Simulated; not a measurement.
# CSO under changes of volume

One of the cells (25.353 Å³/atom); the others are scaled copies at fixed shape and fractional positions:

```
S O C
1.0
     3.29399    1.90179    2.02352
    -3.29399    1.90179    2.02352
     0.00000   -3.80357    2.02352
S O C
1 1 1
Direct
  0.54100 0.54100 0.54100
  0.99149 0.99149 0.99149
  0.79770 0.79770 0.79770
```

The cell comes from a database or a generator and needn't be the stable form of this composition.

- Program: an electronic-structure code
- Functional: LDA
- Potentials or basis: built-in PAW
- Cutoff: 420 eV (not typed: the program's choice for these potentials)
- k mesh: 7 × 7 × 7
- Occupations: fermi-dirac, width 0.05 eV
- Spin: no spin polarisation

| volume (Å³/atom) | energy over the lowest point (meV/atom) | pressure (GPa) | gap on the mesh (eV) | largest force (eV/Å) |
| --- | --- | --- | --- | --- |
| 23.831 | 3.23 | 1.8 | 4.92 | 1.673 |
| 24.338 | 0.00 | 0.3 | 4.87 | 1.028 |
| 24.845 | 1.26 | -1.1 | 4.83 | 1.090 |
| 25.353 | 6.67 | -2.3 | 4.78 | 1.436 |
| 25.860 | 15.74 | -3.4 | 4.74 | 2.161 |
| 26.367 | 28.25 | -4.4 | 4.69 | 2.839 |
| 26.874 | ? | ? | ? | ? |

What does the run at 26.874 Å³/atom give?

Energy over the lowest point 43.77 meV/atom; pressure -5.4 GPa; gap on the mesh 4.65 eV; largest force 3.473 eV/Å.

Worked out: A Birch-Murnaghan fit of order 3 (a polynomial in V^(-2/3)) to the other rows has its minimum at 24.44 Å³/atom with B0 = V·E''(V) = 67 GPa and B' = 3.6 at fixed shape and positions, which overstates the stiffness. It gives 43.83 meV/atom at 26.874 Å³/atom, against the run's 43.77, and -dE/dV = -5.4 GPa, against -5.4. A straight line through the other rows of the gap, of slope -2.25 eV per unit of ln V, extrapolates to 4.65 eV, against the run's 4.65.

Energies are extrapolated to zero smearing.

Caveats: odd divisions of the mesh miss points on the zone boundary, where band edges often lie, so the gap on the mesh can be too wide; the PAW data sets come from PBE, with cores solved anew for the run's functional, which leaves a small shift of forces and pressure; forces of over 1 eV/Å show positions far from the minimum, so gaps and moduli don't describe the material at rest.

A mesh can miss the band edges.

Timing: 7 timed runs behind this (LDA single point; inputs of 3 atoms) took 1.8 to 2.8 s of wall time each (median 2.5 s), on 2 threads of Arm Neoverse V2. Launch command: `dft run input.yaml --threads 2 --pin off --max-ram 5632MiB --backend cpu --events-out ev --progress --plain --runs-dir out`. The hosts were shared, so the times are rough. The program was a development build.
